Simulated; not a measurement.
Crystal: CrAuS2.

```
Au Cr S
1.0
     1.77062    1.02227    7.10803
    -1.77062    1.02227    7.10803
     0.00000   -2.04454    7.10803
Au Cr S
1 1 2
Cartesian
  0.0000 0.0000 0.0000
  0.0000 0.0000 10.6620
  0.0000 0.0000 2.2962
  0.0000 0.0000 19.0279
```

The cell comes from a database or a generator and needn't be the stable form of this composition.

Program: an electronic-structure code. Alike in all runs: task band structure; potentials or basis built-in PAW; spin collinear, ferromagnetic start; cell as given; k mesh 9 × 9 × 9; smearing fermi-dirac 0.05 eV.

Problem. Order these runs on this cell by their pressure, lowest first.
A. level r2SCAN; cutoff (eV) 500
B. level PBEsol; cutoff (eV) 420
C. level LDA; cutoff (eV) 420

Solution. C (-6.9 GPa), B (-3.8 GPa), A (0.0 GPa).

Caveats: a cell with one magnetic atom can't hold antiferromagnetic order, which such compounds often take; the PAW data sets come from PBE, with cores solved anew for the run's functional, which leaves a small shift of forces and pressure; the magnetic or orbital state may not be the lowest (some runs).

Wall times with 4 atoms in the input: PBEsol band structure, 21 s; LDA band structure, 25 s; r2SCAN band structure, 54 s. They ran on 2 threads of Intel Xeon Platinum 8375C (Ice Lake). Each time covers all that its run computed. The hosts were shared with other jobs. The program was a development build.
